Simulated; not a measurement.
# Ba3Na: single points about a listed cell

How do energy, forces, pressure and gap of Ba3Na change under random distortions, further strains and shifts, swapped elements, distortions that keep the symmetry? Each case is one self-consistent run.

Program: an electronic-structure code. Level of theory: DFT PBEsol, scalar-relativistic, plane waves, PAW. These are calculated values, not measurements.

1 further run of the same task is left out (it didn't finish).

### 1 The system as given

Symmetry: Pm-3m, No. 221, cubic system. The conventional cell has a = 6.233 Å, b = 6.233 Å, c = 6.233 Å, α = 90.00°, β = 90.00°, γ = 90.00°. Around Na (site symmetry m-3m) lie 12 Ba at 4.41 Å. Ba (site symmetry 4/mmm) is surrounded by 4 Na at 4.41 Å and 8 Ba at 4.41 Å.

As a file:

```
CELL_PARAMETERS angstrom
6.23259 0.00000 0.00000
0.00000 6.23259 0.00000
0.00000 0.00000 6.23259
ATOMIC_POSITIONS crystal
Na 0.00000 0.00000 0.00000
Ba 0.00000 0.50000 0.50000
Ba 0.50000 0.00000 0.50000
Ba 0.50000 0.50000 0.00000
```

The structure comes from the Materials Project (structure only).

### 2 Substitution of an element, cell strained: Na → K, first probe

The change: K takes all sites of Na, and lengths are scaled by 1.027 as a first guess of the size; strain xx, yy, zz, yz, xz, xy = +4.7, +4.7, +4.7, +0.0, +0.0, +0.0 %.

Input file input.yaml:

```yaml
crystal:
  lattice:
    - [6.7044658542, 0.0, 0.0]
    - [0.0, 6.7044658542, 0.0]
    - [0.0, 0.0, 6.7044658542]
  atoms:
    - { symbol: K, position: [0.0, 0.0, 0.0] }
    - { symbol: Ba, position: [0.0, 0.5, 0.5] }
    - { symbol: Ba, position: [0.5, 0.0, 0.5] }
    - { symbol: Ba, position: [0.5, 0.5, 0.0] }
basis:
  ecutwfc: 420
kpoints:
  mp_grid: { grid: [4, 4, 4] }
hamiltonian:
  xc: pbesol
scf:
  occupations: { method: gaussian, width: 0.1 }
output:
  forces: true
  stress: true
  eigenvalues: true
```

The run is started by

```console
$ dft run input.yaml --threads 1 --pin off --max-ram 1331MiB --backend cpu --events-out ev --progress --plain --runs-dir out
```

The log of the run, shortened:

```text
[...]
SCF converged after 7 iterations
Free energy (F): -19103.181199 eV
[...]
E sigma→0 (E₀):  -19103.161506 eV
Entropy (-TS):   -0.039387 eV (-9.847 meV/atom)
Fermi energy:    3.784572 eV
[...]
--- Forces (eV/Å), atoms counted from 1 ---
  atom   1  K     -0.00000000     0.00000000     0.00000000
  atom   2  Ba     0.00000000    -0.00000000     0.00000000
  atom   3  Ba     0.00000000    -0.00000000     0.00000000
  atom   4  Ba     0.00000000    -0.00000000    -0.00000000
[...]
--- Stress (GPa, compression-positive) ---
       -1.068070       0.000000       0.000000
        0.000000      -1.068070       0.000000
        0.000000       0.000000      -1.068070
  P = ⅓ Tr σ = -1.0681 GPa (-10.681 kbar)
--- Band table (eV; the first three rows and the last of 10) ---
  k-point 0: bands = ["-27.4932", "-25.6282", "-25.6110", "-25.6110", "-11.0586", "-11.0586", "-11.0586", "-10.8111", "-10.8111", "-10.8111", "-10.7279", "-10.7279", "-10.7279", "-10.6445", "-10.6445", "-10.6445", "1.2241", "3.1642", "3.5311", "3.5311", "3.9972", "3.9972", "3.9972", "5.1973"]
[...]
```

Wall time 2.7 s (1 thread of an x86-64 CPU, shared host); peak memory 0.5 GiB.

### 3 Substitution of an element, cell strained: Na → K

input.yaml, as its differences from that of step 2:

```diff
@@ -13,3 +13,3 @@
 kpoints:
-  mp_grid: { grid: [4, 4, 4] }
+  mp_grid: { grid: [6, 6, 6] }
 hamiltonian:
```

The run is started by

```console
$ dft run input.yaml --threads 1 --pin off --max-ram 1331MiB --backend cpu --events-out ev --progress --plain --runs-dir out
```

The log of the run, shortened:

```text
Warning: RAYON_NUM_THREADS=1 ignored (pool sized by the plan → 1); use --threads N
[...]
Pseudopotentials: kind: paw
Pseudopotential: K, paw, valence charge 9, recommended cutoff 420 eV (normal), K.paw
Pseudopotential: Ba, paw, valence charge 10, recommended cutoff 420 eV (normal), Ba.paw
Functional definition: PBEsol
[...]
Crystal: 4 atoms, lattice volume = 301.365 Å³
Basis set: ecut = 420 eV, 5887 PW (Γ), exchange–correlation on 90×90×90 points (8 copies of the dense FFT grid, shifted against one another)
Bands: 24, of which v1, the nominal top of the filled ones, is band 20 counted from 1 (19 counted from 0)
Symmetry: 48 space group operations
Space group: Pm-3m (ITA 221), of the structure as read, at distance tolerance 6.7e-5 Å
k-points: 20 of 216
[...]
SCF iter   1: F=—  HF=-19103.211948 eV  |F-HF|=—  |Δ(HF+E_count)|=         —  Δρ=1.80e-3  dr2=7.96e-3  ethr=1.77e-3  ⟨swp⟩=8.9  Hψ=2637  notcnv=0
[...]
SCF iter   7: F=-19103.212007 eV  HF=-19103.212007 eV  |F-HF|=1.15e-8  |Δ(HF+E_count)|=   6.27e-8  Δρ=2.13e-6  dr2=3.90e-8  ethr=2.56e-10  ⟨swp⟩=8.3  Hψ=2427  notcnv=0
[...]
SCF converged after 7 iterations
Free energy (F): -19103.212007 eV
[...]
E sigma→0 (E₀):  -19103.201497 eV
Entropy (-TS):   -0.021020 eV (-5.255 meV/atom)
Fermi energy:    3.795219 eV
[...]
--- Forces (eV/Å), atoms counted from 1 ---
  atom   1  K     -0.00000000     0.00000000     0.00000000
  atom   2  Ba     0.00000000     0.00000000     0.00000000
  atom   3  Ba     0.00000000    -0.00000000    -0.00000000
  atom   4  Ba     0.00000000     0.00000000     0.00000000
[...]
--- Stress (GPa, compression-positive) ---
       -1.113465      -0.000000       0.000000
       -0.000000      -1.113465       0.000000
       -0.000000       0.000000      -1.113465
  P = ⅓ Tr σ = -1.1135 GPa (-11.135 kbar)
--- Band table (eV; the first three rows and the last of 20) ---
[... band rows left out ...]
[...]
```

Wall time 5 s (1 thread of an x86-64 CPU, shared host); peak memory 0.55 GiB.

### 4 A random distortion, cell strained

What differs from the listed cell: strain xx, yy, zz, yz, xz, xy = -2.3, -3.3, -3.0, -1.0, +0.4, +0.6 %; atoms moved by 0.03 Å root mean square, at most 0.04 Å.

Input file input.yaml:

```yaml
crystal:
  lattice:
    - [6.0907333981, 0.03471551, 0.0279219901]
    - [0.03471551, 6.0297163705, -0.0623258708]
    - [0.0279219901, -0.0623258708, 6.042991781]
  atoms:
    - { symbol: Na, position: [0.0023746158, -0.0004749232, 0.0056814288] }
    - { symbol: Ba, position: [0.0034351706, 0.4992811974, 0.4998957094] }
    - { symbol: Ba, position: [0.4959743844, -0.0012129794, 0.4971552744] }
    - { symbol: Ba, position: [0.4982158292, 0.5024067052, -0.0027324127] }
basis:
  ecutwfc: 420
kpoints:
  mp_grid: { grid: [6, 6, 6] }
hamiltonian:
  xc: pbesol
scf:
  occupations: { method: gaussian, width: 0.1 }
output:
  forces: true
  stress: true
  eigenvalues: true
  populations: true
  write_density: true
  write_potential: true
  elf: true
  volumetric_format: npy
```

The run is started by

```console
$ dft run input.yaml --threads 1 --pin off --max-ram 1331MiB --backend cpu --events-out ev --progress --plain --runs-dir out
```

The log of the run:

```text
Warning: RAYON_NUM_THREADS=1 ignored (pool sized by the plan → 1); use --threads N
Engine: dft, x86_64-unknown-linux-gnu
Pseudopotentials: kind: paw
Pseudopotential: Na, paw, valence charge 9, recommended cutoff 420 eV (normal), Na.paw
Pseudopotential: Ba, paw, valence charge 10, recommended cutoff 420 eV (normal), Ba.paw
Functional definition: PBEsol
  exchange = pbesol_x
  correlation = pbesol_c
Crystal: 4 atoms, lattice volume = 221.895 Å³
Basis set: ecut = 420 eV, 4331 PW (Γ), exchange–correlation on 90×90×90 points (8 copies of the dense FFT grid, shifted against one another)
Bands: 24, of which v1, the nominal top of the filled ones, is band 20 counted from 1 (19 counted from 0)
Symmetry: 1 space group operations
Space group: P1 (ITA 1), of the structure as read, at distance tolerance 6.1e-5 Å
k-points: 112 of 216 (time reversal used)
Non-local potential: Na, projectors of the file, l = 0: 3, l = 1: 2, l = 2: 1
Non-local potential: Ba, projectors of the file, l = 0: 3, l = 1: 2, l = 2: 2, l = 3: 2
PAW form: soft (Blöchl's): semilocal exchange-correlation on the pseudo side does not see the compensation charge
PAW frozen core: Na, regenerated for the run's functional, and the local potential with it (the file was generated under x = pbe(κ = 0.804, μ = 0.2195149727645171), c = pbe(β = 0.06672455060314922))
PAW frozen core: Ba, regenerated for the run's functional, and the local potential with it (the file was generated under x = pbe(κ = 0.804, μ = 0.2195149727645171), c = pbe(β = 0.06672455060314922))
PAW one-centre angular grid: Na, 110 points (default); XC on 64 Gauss nodes
PAW one-centre angular grid: Ba, 194 points (default); XC on 64 Gauss nodes
Initial density: superposition of atomic densities (neutral atoms: chi_scale 0, normalization atom), corrected by the library's trained network
Initial wavefunctions: pseudopotential atomic-orbital guess
Functional: x = pbesol(κ = 0.804, μ = 0.12345679012345678), c = pbesol(β = 0.046)
SCF iter   1: F=—  HF=-19063.464362 eV  |F-HF|=—  |Δ(HF+E_count)|=         —  Δρ=2.21e-3  dr2=1.88e-2  ethr=1.77e-3  ⟨swp⟩=8.0  Hψ=14430  notcnv=0
preconditioner: auto → Kerker (q_TF=auto, 2.042 Å⁻¹)  [metal: Δε(μ)=0.004 eV  Ē_g=1.461 eV  σ=0.100 eV  W_gap=0.02  n_scr=26 (ndim 8)  ℏωp=6.6 eV  f_vac=0.000  D(μ)=6.06/eV (n_scr^D=32)]
SCF iter   2: F=—  HF=-19063.462272 eV  |F-HF|=—  |Δ(HF+E_count)|=   2.09e-3  Δρ=1.33e-3  dr2=9.15e-3  ethr=4.82e-5  ⟨swp⟩=2.5  Hψ=5786  notcnv=0
SCF iter   3: F=—  HF=-19063.461124 eV  |F-HF|=—  |Δ(HF+E_count)|=   1.15e-3  Δρ=3.18e-4  dr2=7.71e-4  ethr=2.34e-5  ⟨swp⟩=2.0  Hψ=2868  notcnv=0
SCF iter   4: F=—  HF=-19063.460983 eV  |F-HF|=—  |Δ(HF+E_count)|=   1.40e-4  Δρ=1.36e-4  dr2=8.96e-5  ethr=1.98e-6  ⟨swp⟩=2.1  Hψ=3266  notcnv=0
SCF iter   5: F=—  HF=-19063.460916 eV  |F-HF|=—  |Δ(HF+E_count)|=   6.70e-5  Δρ=4.08e-5  dr2=7.82e-6  ethr=2.30e-7  ⟨swp⟩=2.4  Hψ=3969  notcnv=0
SCF iter   6: F=—  HF=-19063.460914 eV  |F-HF|=—  |Δ(HF+E_count)|=   2.53e-6  Δρ=1.21e-5  dr2=4.40e-7  ethr=2.01e-8  ⟨swp⟩=2.1  Hψ=4772  notcnv=0
SCF iter   7: F=-19063.460914 eV  HF=-19063.460914 eV  |F-HF|=7.75e-10  |Δ(HF+E_count)|=   9.61e-8  Δρ=2.47e-6  dr2=1.67e-8  ethr=2.56e-10  ⟨swp⟩=12.9  Hψ=25263  notcnv=0
SCF 1 converged in 7 iterations: F = -19063.460914 eV  dr2 = 1.67e-8
SCF converged after 7 iterations
Free energy (F): -19063.460914 eV
Harris-Foulkes:  -19063.460914 eV  (|F-HF|=7.75e-10)
Internal energy: -19063.430965 eV  (E = F + TS)
E sigma→0 (E₀):  -19063.445940 eV
Entropy (-TS):   -0.029948 eV (-7.487 meV/atom)
Fermi energy:    5.255835 eV
--- Per-component energies (eV) ---
  E_band       = -479.426134
  E_kinetic    = 620.004693
  E_local      = -2592.637430  (includes V_loc(G=0)·N_el)
  E_nonlocal   = 291.351489
  E_hartree    = 900.240013
  E_xc         = -532.989869
  E_vxc        = -448.615920  (∫ρ·V_xc dr)
  E_paw        = -15674.928012  (= ΣΔE_a)
  E_vpaw       = -150.011952  (= ΣTr[D̂ρ^β])
  E_aug_tail   = -0.000031  (compensation charges beyond the density's cutoff)
  E_ewald      = -2074.980813
  E_core_change = 0.508993  (= ΣΔE_core)
  E_smearing   = -0.029948  (= −TS)
  E_closure    = 0.000000  (closes the sum)
  Σ components = -19063.460914   (vs F -19063.460914, Δ=0.00e0)
--- Forces (eV/Å), atoms counted from 1 ---
  atom   1  Na    -0.02001985     0.00411893    -0.03294631
  atom   2  Ba    -0.07746075    -0.00178760    -0.00063101
  atom   3  Ba     0.05560958     0.02334896     0.01586656
  atom   4  Ba     0.04187150    -0.02568022     0.01771182
  max |Σ_I F_I| component: 1.06e-6 eV/Å
--- Stress (GPa, compression-positive) ---
       -0.137582      -0.091689      -0.068242
       -0.091689      -0.117765       0.176906
       -0.068242       0.176906      -0.119933
  P = ⅓ Tr σ = -0.1251 GPa (-1.251 kbar)
--- Band table (eV; the first three rows and the last of 112) ---
  k-point 0: bands = ["-46.9656", "-23.7374", "-23.6714", "-23.6658", "-19.0560", "-19.0515", "-19.0507", "-9.1206", "-9.1096", "-9.0794", "-8.8358", "-8.8163", "-8.8137", "-8.6582", "-8.6563", "-8.6415", "2.3475", "4.0722", "4.9752", "4.9978", "5.3132", "5.3377", "5.3746", "7.1385"]
  k-point 1: bands = ["-46.9656", "-23.7333", "-23.6735", "-23.6678", "-19.0560", "-19.0515", "-19.0507", "-9.0993", "-9.0905", "-9.0608", "-8.8397", "-8.8229", "-8.8179", "-8.6871", "-8.6695", "-8.6594", "2.5167", "4.1883", "4.8944", "5.1590", "5.3838", "5.4127", "5.4454", "6.9110"]
  k-point 2: bands = ["-46.9656", "-23.7230", "-23.6826", "-23.6689", "-19.0560", "-19.0515", "-19.0507", "-9.0574", "-9.0374", "-9.0025", "-8.8526", "-8.8454", "-8.8270", "-8.7762", "-8.6958", "-8.6842", "2.9863", "4.2500", "4.7473", "5.5471", "5.5742", "5.6170", "5.6384", "6.6392"]
  k-point 111: bands = ["-46.9656", "-23.6953", "-23.6925", "-23.6857", "-19.0560", "-19.0516", "-19.0508", "-9.2581", "-9.0714", "-9.0672", "-9.0600", "-8.6780", "-8.6735", "-8.6686", "-8.6658", "-8.6495", "3.9641", "4.5448", "4.5547", "4.6063", "6.1063", "6.1346", "6.1901", "6.6045"]
--- Löwdin populations: 4 sites ---
  site symbol       q [e]
     0     Na      9.3958
     1     Ba      9.2821
     2     Ba      9.2844
     3     Ba      9.2840
  spilling = 0.044968 (of n_electrons = 39.000000)
```

It took 34 s on 1 thread of an x86-64 CPU, shared host; peak memory 0.77 GiB.

Per atom:

```
atom  Löwdin electrons
 Na1              9.40
 Ba2              9.28
 Ba3              9.28
 Ba4              9.28
```

The Löwdin counts miss 1.75 of the 39 electrons, which the atomic orbitals do not span, so they are no charges.

Density in a lattice plane of the grid's cell (edges 6.09 and 6.04 Å, at 0.999 of the third edge), which holds Na and Ba.

Ten even steps from ' ' (0.03 e/Å³) to '@' (20.48 e/Å³):
```
++--..                                      ..--
                                                
                                                
                                                
                                                
                                                
                                                
                                                
                                                
                                                
                                                
                                                
                                                
                                                
                                                
                                                
                                                
..                                              
**==..                                      ..==
@@##::                                      ::**
```
Columns run along the first of these edges and rows up along the second, over one cell in 24 and 20 even steps from the bottom left corner. Atoms in the plane (fractional): Na at (0.00, 0.01), Ba at (0.50, 0.50).

ELF in the same plane.

Ten even steps from ' ' (0.01) to '@' (0.87):
```
++****--    ::++******************++--    ::****
****--    ..--++++++++======++++++++==..    --++
....      ::======--::::::::----======::..    ..
      ..::==--::::..............::--====--..    
::::--====--::........::::::........::--====--::
++++++++--::......--++**##**++--..  ..::==++++++
****++==::......++%%@@@@@@@@@@##==......--++++**
****++==::....==%%@@@@%%%%@@@@@@##--....::==++**
****++--....::**@@@@##::  --%%@@@@++....::==++**
****++--....::##@@@@++      **@@@@**::....--++**
****++--....::**@@@@##..  ::%%@@@@++....::==++**
****++==::....==%%@@@@%%##%%@@@@##--....::==++**
******==--....::++%%@@@@@@@@@@##==......--++****
++++++++==::....::--**######++--......::==++++++
..::--====--::........::::::........::--==--::::
      ..::------::................::----::..    
::..      ::======--::::::::::----====::      ..
##**==..  ..--++++++++========++++++--..  ..==**
==++**--    ::++********++++******++::    --**++
..--**==    ::++******************++::    ==**==
```
Columns run along the first of these edges and rows up along the second, over one cell in 24 and 20 even steps from the bottom left corner. Atoms in the plane (fractional): Na at (0.00, 0.01), Ba at (0.50, 0.50).

Both are smooth fields of the valence electrons: close to the nuclei they are not physical.

The highest ELF values outside the cores: 0.70 between the atoms, 2.9 Å from Ba.

Sizes of the forces (eV/Å): Na1 0.04, Ba2 0.08, Ba3 0.06, Ba4 0.05.

(Continued in part 2 of 2.)
